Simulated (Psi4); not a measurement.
**H2 (hydrogen) at PBE0/aug-cc-pVTZ**

What is the vertical singlet–triplet gap of H2 (hydrogen) at PBE0/aug-cc-pVTZ? 

Program for the calculation: Psi4 1.11.

9 further runs of the same task are left out: 7 that didn't finish, 2 set aside as unsound or not needed.

**What is known from experiment.**

H₂ is two protons held by a single σ bond made of one electron pair, and its light nuclei make zero-point motion and isotopic mass matter in almost every measured energy. Coulomb explosion imaging of a supersonic jet gives an equilibrium distance of 1.34 a.u., from a Morse fit to the measured potential [9]. This is unusually short against the accepted value of about 1.4 a.u. and is a poor test of a calculated bond length.

The strength of the bond has been measured very precisely in D₂. Laser spectroscopy of a supersonic beam gives an adiabatic ionization energy of 124745.39374 ± 0.00003 cm⁻¹ between rovibrational ground levels, and a thermochemical cycle then gives D₀ = 36748.36228 ± 0.00003 cm⁻¹ for the centroid of the N = 0 level [5]. The static well depth of D₂ is greater than D₀ by the zero-point energy, roughly 0.19 eV. The static adiabatic ionization energy lies above the measured one by roughly 0.09 eV, because the ion is more weakly bound and has less zero-point energy.

Rotation of H₂ appears in the Raman spectrum of para-enriched gas at about 3 bar and room temperature, with lines at 355 (J = 0→2), 586 (1→3), 812 (2→4) and 1032 cm⁻¹ (3→5) [6]. High in the ground-state well, the v = 11 levels of H₂ with J = 1, 3, 4 and 5 lie at 32937.7554 ± 0.0016, 33186.4791 ± 0.0016, 33380.1025 ± 0.0033 and 33615.5371 ± 0.0018 cm⁻¹ above v = 0, J = 0; they were extracted from two-photon EF–X transitions using known EF level energies [7]. They test the anharmonic part of the potential, not a harmonic frequency.

Electronic excitation weakens the bond. In VUV absorption of D₂, the B state has its v = 0 and v = 1 levels (J = 0) at 90633.47 and 91575.79 cm⁻¹ above the ground level, each ± 0.03 cm⁻¹ [4], a much smaller vibrational spacing than in the ground state. The C ¹Πᵤ⁻ level with v = 0, J = 1 lies at 99424.672 ± 0.006 cm⁻¹, an earlier laser value quoted in [4]. The Q(1) line of the D–X (0,0) band of D₂ is at 113162.66 ± 0.06 cm⁻¹ [8].

Electron energy loss shows broader envelopes. Fits averaged over beam energies of 14–25 keV put the main excitation peak at 12.67 ± 0.02 eV in H₂ and 12.80 ± 0.04 eV in D₂, for gas at about 30 K [2]. A fit with three excitation peaks at 18.6 keV, on gas with 96 % D₂, gives 11.793 ± 0.020, 12.730 ± 0.005 and 14.875 ± 0.011 eV [3]. The two D₂ values near 12.8 eV are not the same quantity: the first is the only excitation peak in its fit, the second is one of three.

The closed shell interacts only weakly with rare gases. At room temperature, the second virial coefficient of the deuteron shielding of dilute D₂, after subtraction of an estimated bulk susceptibility term, is −0.55 ± 0.20 in He, 0.27 ± 0.09 in Ne and −3.78 ± 0.62 ppm mL/mol in Ar [1]. The Ne value is a small difference of two large terms and is opposite in sign to the calculated −0.38 ppm mL/mol, so its sign is not secure.

Sources

[1] "Weak intermolecular interactions in gas-phase NMR" (2011, arXiv:1107.5261)
[2] "Electron scattering on hydrogen and deuterium molecules at 14-25 keV by the "Troitsk nu-mass" experiment" (2016, arXiv:1603.04243)
[3] "Precision measurement of the electron energy-loss function in tritium and deuterium gas for the KATRIN experiment" (2021, arXiv:2105.06930)
[4] "VUV Fourier-transform absorption study of the Lyman and Werner bands in D2" (2012, arXiv:1204.3024)
[5] "Improved Ionization and Dissociation Energies of the Deuterium Molecule" (2022, arXiv:2202.00532)
[6] "Reconversion of Parahydrogen Gas in Surfactant-Coated Glass NMR Tubes" (2023, doi:10.3390/molecules28052329)
[7] "Precision measurements and test of molecular theory in highly excited vibrational states of H2 (v = 11)" (2016, doi:10.1007/s00340-016-6570-1)
[8] "VUV Spectroscopic Study of the D^1\Pi State of Molecular Deuterium" (2013, arXiv:1301.0415)
[9] "Determination of the He-He, Ne-Ne, Ar-Ar, and H$_{2}$ interaction potential by wave function imaging" (2018, arXiv:1802.02787)

This is context; the session makes no direct comparison.

### Step 1. The molecule

H2 has 2 atoms, charge 0, and is taken as a singlet. As SMILES, `[H][H]`. The coordinates come from a PBE0-D4/def2-TZVP relaxation.

Bond lengths: H1–H2 0.746 Å.

### Step 2. Energy and gradient at PBE0/aug-cc-pVTZ

calc.inp

```
memory 1600 MB

molecule system {
  0 1
  H      0.319300    -0.099200     0.165500
  H     -0.319300     0.099200    -0.165500
  symmetry c1
  no_reorient
  no_com
}

set {
  puream               true
  e_convergence        1e-09
  d_convergence        1e-08
  scf_type             pk
  dft_radial_points    99
  dft_spherical_points 590
}

energy_value, wavefunction = gradient('pbe0/aug-cc-pVTZ', return_wfn=True)
oeprop(wavefunction, 'MAYER_INDICES', 'LOWDIN_CHARGES', 'WIBERG_LOWDIN_INDICES', title='PBE0')
print_variables()
```

On the command line:

```bash
$ psi4 -i calc.inp -o calc.out -n 1
```

calc.out:

```text
[...]
  Running in c1 symmetry.
[...]
  Nuclear repulsion =    0.709214241018519
[...]
  Multiplicity = 1
[...]
  Nalpha       = 1
  Nbeta        = 1
[...]
    Number of basis functions: 46
[...]
   @RKS iter   1:    -1.16446990476820   -2.46093e-01   1.68161e-03 DIIS/ADIIS
[...]
   @RKS iter   5:    -1.16849843286572   -1.74691e-11   2.34336e-09 DIIS
[...]
    Orbital Energies [Eh]
    ---------------------
    Doubly Occupied:
       1A     -0.439959
    Virtual:
       2A      0.025375     3A      0.028793     4A      0.118251
       5A      0.128775     6A      0.128775     7A      0.230498
       8A      0.246120     9A      0.246120    10A      0.332261
      11A      0.345889    12A      0.621562    13A      0.668408
      14A      0.668408    15A      0.765667    16A      0.765667
      17A      0.780094    18A      0.780094    19A      0.786310
      20A      0.933312    21A      0.940987    22A      0.940987
      23A      0.955017    24A      0.955017    25A      1.348602
[...]
  @RKS Final Energy:    -1.16849843286572
   => Energetics <=
    Nuclear Repulsion Energy =              0.7092142410185192
    One-Electron Energy =                  -2.4985069834935825
    Two-Electron Energy =                   1.1491773335612385
    DFT Exchange-Correlation Energy =      -0.5283830239518981
    Empirical Dispersion Energy =           0.0000000000000000
    VV10 Nonlocal Energy =                  0.0000000000000000
    Total Energy =                         -1.1684984328657229
[...]
 Multipole Moments:
 ------------------------------------------------------------------------------------
     Multipole            Electronic (a.u.)      Nuclear  (a.u.)        Total (a.u.)
 ------------------------------------------------------------------------------------
 L = 1.  Multiply by 2.5417464519 to convert [e a0] to [Debye]
 Dipole X            :         -0.0000000            0.0000000           -0.0000000
 Dipole Y            :          0.0000000            0.0000000            0.0000000
 Dipole Z            :         -0.0000000            0.0000000           -0.0000000
 Magnitude           :                                                    0.0000000
[...]
  -Total Gradient:
     Atom            X                  Y                   Z
    ------   -----------------  -----------------  -----------------
       1        0.000447668507    -0.000139081478     0.000232036135
       2       -0.000447668507     0.000139081478    -0.000232036135
[...]
```

Wall time 1.8 s (1 thread of AMD EPYC 9R45 (Zen 5), shared host); peak memory 0.36 GiB.

### Step 3. The triplet: a single-point energy at UPBE0/aug-cc-pVTZ

input.json

```json
{
 "schema_name": "qcschema_input",
 "schema_version": 1,
 "molecule": {
  "schema_name": "qcschema_molecule",
  "schema_version": 2,
  "symbols": ["H", "H"],
  "geometry": [0.60338955, -0.18746083, 0.31274967, -0.60338955, 0.18746083, -0.31274967],
  "molecular_charge": 0,
  "molecular_multiplicity": 3,
  "fix_symmetry": "c1"
 },
 "driver": "energy",
 "model": {
  "method": "pbe0",
  "basis": "aug-cc-pVTZ"
 },
 "keywords": {
  "reference": "uks",
  "puream": true,
  "e_convergence": 1e-09,
  "d_convergence": 1e-08,
  "scf_type": "pk",
  "dft_radial_points": 99,
  "dft_spherical_points": 590,
  "maxiter": 100,
  "scf_properties": ["MAYER_INDICES", "QUADRUPOLE", "LOWDIN_CHARGES"]
 }
}
```

On the command line:

```bash
$ psi4 --qcschema input.json -n 1 --memory 1600MB
```

stdout:

```text
[...]
  Running in c1 symmetry.
[...]
  Nuclear repulsion =    0.709214244738328
[...]
  Multiplicity = 3
[...]
  Nalpha       = 2
  Nbeta        = 0
[...]
    Number of basis functions: 46
[...]
   @UKS iter   1:    -0.77824468646417    1.40133e-01   2.27622e-03 ADIIS/DIIS
[...]
   @UKS iter   7:    -0.79524192904444   -3.54050e-12   1.28615e-09 DIIS
[...]
   @S^2 Observed:                2.000000000E+00
[...]
    Orbital Energies [Eh]
    ---------------------
    Alpha Occupied:
       1A     -0.701596     2A     -0.124807
    Alpha Virtual:
       3A     -0.015070     4A      0.039700     5A      0.062333
       6A      0.062333     7A      0.164200     8A      0.194325
       9A      0.194325    10A      0.258847    11A      0.261651
      12A      0.523399    13A      0.591377    14A      0.591377
      15A      0.629986    16A      0.629986    17A      0.693048
      18A      0.693048    19A      0.693155    20A      0.841304
      21A      0.867098    22A      0.867098    23A      0.874797
      24A      0.874797    25A      1.194942    26A      1.630110
[...]
  @UKS Final Energy:    -0.79524192904444
   => Energetics <=
    Nuclear Repulsion Energy =              0.7092142447383283
    One-Electron Energy =                  -1.8423582096401470
    Two-Electron Energy =                   0.8154405607652324
    DFT Exchange-Correlation Energy =      -0.4775385249078540
    Empirical Dispersion Energy =           0.0000000000000000
    VV10 Nonlocal Energy =                  0.0000000000000000
    Total Energy =                         -0.7952419290444402
[...]
 Multipole Moments:
 ------------------------------------------------------------------------------------
     Multipole            Electronic (a.u.)      Nuclear  (a.u.)        Total (a.u.)
 ------------------------------------------------------------------------------------
 L = 1.  Multiply by 2.5417464519 to convert [e a0] to [Debye]
 Dipole X            :         -0.0000000            0.0000000           -0.0000000
 Dipole Y            :         -0.0000000            0.0000000           -0.0000000
 Dipole Z            :          0.0000000            0.0000000            0.0000000
 Magnitude           :                                                    0.0000000
 L = 2.  Multiply by 1.3450342976 to convert [e a0^2] to [Debye ang]
 Quadrupole XX       :         -7.9293037            0.9940657           -6.9352380
 Quadrupole XY       :         -0.0000000            0.0000000           -0.0000000
[...]
```

The result, in JSON:

```text
{
 "driver": "energy",
 "model": {
  "method": "pbe0",
  "basis": "aug-cc-pVTZ"
 },
 "success": true,
 "return_result": -0.7952419290444401,
 "properties": {
  "calcinfo_nbasis": 46,
  "calcinfo_nmo": 46,
  "calcinfo_nalpha": 2,
  "calcinfo_nbeta": 0,
  "calcinfo_natom": 2,
  "nuclear_repulsion_energy": 0.7092142447383283,
  "return_energy": -0.7952419290444401,
  "scf_one_electron_energy": -1.842358209640147,
  "scf_two_electron_energy": 0.8154405607652324,
  "scf_xc_energy": -0.477538524907854,
  "scf_dipole_moment": [-9.348077867343818e-14, -2.6065294367895557e-15, 3.754134919379136e-15],
  "scf_total_energy": -0.7952419290444401,
  "scf_iterations": 7
 }
}
```

It took 2.3 s on 1 thread of AMD EPYC 9R45 (Zen 5), shared host; peak memory 0.36 GiB.

### Step 4. Outcome

Level: PBE0/aug-cc-pVTZ.

| quantity | value |
| --- | --- |
| singlet: total energy | -1.16850 Eh |
| singlet: dipole moment | 0.00 D |
| singlet: HOMO energy | -11.97 eV |
| singlet: LUMO energy | 0.69 eV |
| singlet: HOMO–LUMO gap | 12.66 eV |
| singlet: largest force on an atom | 0.027 eV/Å |
| triplet: total energy | -0.79524 Eh |
| triplet: dipole moment | 0.00 D |
| triplet: HOMO energy (highest over α and β) | -3.40 eV |
| triplet: ⟨S²⟩ | 2.000 |
| vertical energy of the triplet above the singlet | 10.157 eV |

What this shows: At this shape the triplet lies 10.16 eV (234 kcal/mol) above the singlet.
